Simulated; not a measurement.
# CuI (P-3m1): scan of the energy under strain, by script

What does a strain cost in CuI (P-3m1)? A script is to give a scan of the energy under strain; the system is CuI (P-3m1).

Computed with an electronic-structure code through its Python package. Level of theory: DFT PBEsol, plane waves, PAW.

**1. The structure**

Symmetry: P-3m1, No. 164, trigonal system. The conventional cell has a = 4.129 Å, b = 4.129 Å, c = 7.478 Å, α = 90.00°, β = 90.00°, γ = 120.00°. Around Cu (site symmetry 3m) lie 4 I at 2.58 to 2.68 Å and 3 Cu at 2.74 Å. I (site symmetry 3m) has 4 Cu at 2.58 to 2.68 Å as nearest neighbours.

No structure file is read: the coordinates are typed or built in the script.

**2. Script**

strain_cui.py reads:

```python
# -*- coding: utf-8 -*-
"""Energy of CuI under shear strain, ions carried with the cell."""

import logging
import sys

import dft as az
import matplotlib.pyplot as plt
import numpy as np

logging.basicConfig(stream=sys.stdout, format="[%(levelname)s] %(message)s")
log = logging.getLogger("run")
log.setLevel(logging.INFO)

vectors0 = np.array([
    [4.12862, 0.0, 0.0],
    [-2.06431, 3.57549, 0.0],
    [0.0, 0.0, 7.47811],
])
sites = [
    ("Cu", [2 / 3, 1 / 3, 0.58995]),
    ("Cu", [1 / 3, 2 / 3, 0.41005]),
    ("I", [1 / 3, 2 / 3, 0.75475]),
    ("I", [2 / 3, 1 / 3, 0.24525]),
]


def crystal_on(cell):
    crystal = az.Crystal(lattice=az.Lattice.of(cell))
    for symbol, position in sites:
        crystal = crystal.atom(symbol, position)
    return crystal


def main():
    # clamped ions: the fractional positions stay as typed
    values = np.linspace(-0.01, 0.01, 7)
    energies = []
    for d in values:
        strain = np.array([[0, d / 2, 0], [d / 2, 0, 0], [0, 0, 0]])
        cell = vectors0 @ (np.eye(3) + strain)
        model = (
            crystal_on(cell).calculation()
            .functional("pbesol")
            .pseudopotentials("paw")
            .basis(18 * az.Ha)
            .occupations("fermi_dirac", width=0.05)
            .kpoints(6, 6, 4)
        )
        r = model.run().report
        energies.append(r["free_energy_ev"] / len(sites))
        log.info(f"d = {d:+.4f}  F = {energies[-1]:.5f} eV/atom")
    energies = np.array(energies)

    for value, e in zip(values, energies):
        log.info(f"strain {value:7.3f}   E - Emin = {1000 * (e - energies.min()):9.3f} meV/atom")
    plt.figure(figsize=(4.5, 3))
    plt.plot(values, 1000 * (energies - energies.min()), "o-")
    plt.xlabel("strain")
    plt.ylabel("meV/atom")
    plt.tight_layout()
    plt.savefig("strain.png", dpi=100)
    curvature = 2 * np.polyfit(values, energies, 3)[1]
    volume = abs(np.linalg.det(vectors0)) / len(sites)
    log.info(f"d2E/dd2 over the volume: {curvature / volume * 160.21766:.1f} GPa")


if __name__ == "__main__":
    main()
```

**3. The calls as engine input**

The engine receives this input (first run):

```yaml
crystal:
  lattice:
    - [4.12862, -0.020643099999999998, 0.0]
    - [-2.0821874499999997, 3.58581155, 0.0]
    - [0.0, 0.0, 7.47811]
  atoms:
    - { symbol: Cu, position: [0.6666666666666666, 0.3333333333333333, 0.58995] }
    - { symbol: Cu, position: [0.3333333333333333, 0.6666666666666666, 0.41005] }
    - { symbol: I, position: [0.3333333333333333, 0.6666666666666666, 0.75475] }
    - { symbol: I, position: [0.6666666666666666, 0.3333333333333333, 0.24525] }
basis:
  ecutwfc: 489.804952427784
kpoints:
  mp_grid:
    grid: [6, 6, 4]
hamiltonian:
  xc: pbesol
  pseudopotentials:
    kind: paw
scf:
  occupations:
    method: fermi_dirac
    width: 0.05
```

**4. Running it**

The run is started by

```sh
$ python strain_cui.py
```

The program printed:

```text
[INFO] d = -0.0100  F = -7010.65402 eV/atom
[INFO] d = -0.0067  F = -7010.65413 eV/atom
[INFO] d = -0.0033  F = -7010.65419 eV/atom
[INFO] d = +0.0000  F = -7010.65421 eV/atom
[INFO] d = +0.0033  F = -7010.65419 eV/atom
[INFO] d = +0.0067  F = -7010.65413 eV/atom
[INFO] d = +0.0100  F = -7010.65402 eV/atom
[INFO] strain  -0.010   E - Emin =     0.192 meV/atom
[INFO] strain  -0.007   E - Emin =     0.084 meV/atom
[INFO] strain  -0.003   E - Emin =     0.020 meV/atom
[INFO] strain   0.000   E - Emin =     0.000 meV/atom
[INFO] strain   0.003   E - Emin =     0.020 meV/atom
[INFO] strain   0.007   E - Emin =     0.084 meV/atom
[INFO] strain   0.010   E - Emin =     0.192 meV/atom
[INFO] d2E/dd2 over the volume: 22.4 GPa
```

Run time: 92 s. Hardware: 1 thread of Intel Xeon at 2.60GHz (Ice Lake), shared host; peak memory 0.69 GiB.

**5. What changed from run to run**

The engine's inputs for some of the other runs:

Run 3, against run 1:

```diff
@@ -3,2 +3,2 @@
-    - [4.12862, -0.020643099999999998, 0.0]
-    - [-2.0821874499999997, 3.58581155, 0.0]
+    - [4.12862, -0.006881033333333332, 0.0]
+    - [-2.0702691499999997, 3.5789305166666665, 0.0]
```

Run 5, against run 1:

```diff
@@ -3,2 +3,2 @@
-    - [4.12862, -0.020643099999999998, 0.0]
-    - [-2.0821874499999997, 3.58581155, 0.0]
+    - [4.12862, 0.006881033333333334, 0.0]
+    - [-2.05835085, 3.572049483333333, 0.0]
```

Run 6, against run 1:

```diff
@@ -3,2 +3,2 @@
-    - [4.12862, -0.020643099999999998, 0.0]
-    - [-2.0821874499999997, 3.58581155, 0.0]
+    - [4.12862, 0.013762066666666664, 0.0]
+    - [-2.0523917, 3.5686089666666665, 0.0]
```

**6. The engine's runs**

One row for each of the 7 runs:

```
run  strain  energy from run 4 (meV/atom)  SCF cycles  CPU time (s)
  1  -0.010                          0.19           8            14
  2  -0.007                          0.08           8            14
  3  -0.003                          0.02           8            14
  4   0.000                          0.00           8           4.7
  5   0.003                          0.02           8            15
  6   0.007                          0.08           8            14
  7   0.010                          0.19           8            14
```

**7. Summary of results**

| quantity | value |
| --- | --- |
| curvature under the strain | 22.4 GPa |
| runs compared | 7 |
| range of energy | 0.19 meV/atom |
| lowest point, strain | 0.000 |

Against the unstrained cell the energy per atom changes by +0.19 meV at one end of the scan and +0.19 meV at the other, and its second derivative over the volume is 22.4 GPa. Reading the output:
- The curvature belongs to this strain pattern and to the cell's stress; it equals a single elastic constant only for simple patterns.
- This cell is a computed structure, which may not be the phase found in nature.
- The ions keep their fractional positions (clamped ions).
